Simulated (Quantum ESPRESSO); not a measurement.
**Cr3As under changes of volume**

One of the cells (12.275 Å³/atom); the others are scaled copies at fixed shape and fractional positions:

```xyz
4
Lattice="0.0000 2.9064 2.9064 2.9064 0.0000 2.9064 2.9064 2.9064 0.0000" Properties=species:S:1:pos:R:3 pbc="T T T"
As    0.0000    0.0000    0.0000
Cr    2.9064    2.9064    2.9064
Cr    4.3596    4.3596    4.3596
Cr    1.4532    1.4532    1.4532
```

The cell comes from a database or a generator and needn't be the stable form of this composition.

* Program: Quantum ESPRESSO 7.5
* Functional: PBEsol
* Potentials or basis: GBRV 1.5 PBEsol
* Cutoff: 612 eV
* Density cutoff: 4898 eV
* k mesh: 8 × 8 × 8
* Occupations: fermi-dirac, width 0.05 eV
* Spin: collinear spin, ferromagnetic start
* Starting moments: [0.0, 3.0, 3.0, 3.0] μB

```csv
volume (Å³/atom),energy over the lowest point (meV/atom),pressure (GPa),moment (μB per cell)
11.313,?,?,?
11.794,0.00,-3.4,0.65
12.035,8.42,-7.9,0.72
12.275,23.20,-11.9,0.80
12.516,43.53,-15.3,0.89
12.757,68.84,-18.4,0.99
```

Problem. What does the run at 11.313 Å³/atom give?

Solution. Energy over the lowest point 5.52 meV/atom; pressure 7.3 GPa; moment 0.50 μB per cell.

Worked out: A Birch-Murnaghan fit of order 3 (a polynomial in V^(-2/3)) to the other rows has its minimum at 11.64 Å³/atom, just outside them, with B0 = V·E''(V) = 253 GPa and B' = 5.2. It gives 5.80 meV/atom at 11.313 Å³/atom, against the run's 5.52, and -dE/dV = 7.6 GPa, against 7.3. A parabola through the other rows of the moment, of slope 0.188 μB per Å³/atom there, extrapolates to 0.54 μB, against the run's 0.50.

Energies are extrapolated to zero smearing.

Run times: 6 timed runs behind this (PBEsol single point; inputs of 4 atoms) took 45 s to 2.3 min of wall time each (median 62 s), on 2 MPI ranks of Intel Xeon 6975P-C (Granite Rapids). Launch command: `OMP_NUM_THREADS=1 mpirun -n 2 pw.x -nk 2 -in pw.in > pw.out`. The hosts were shared, so the times are rough.
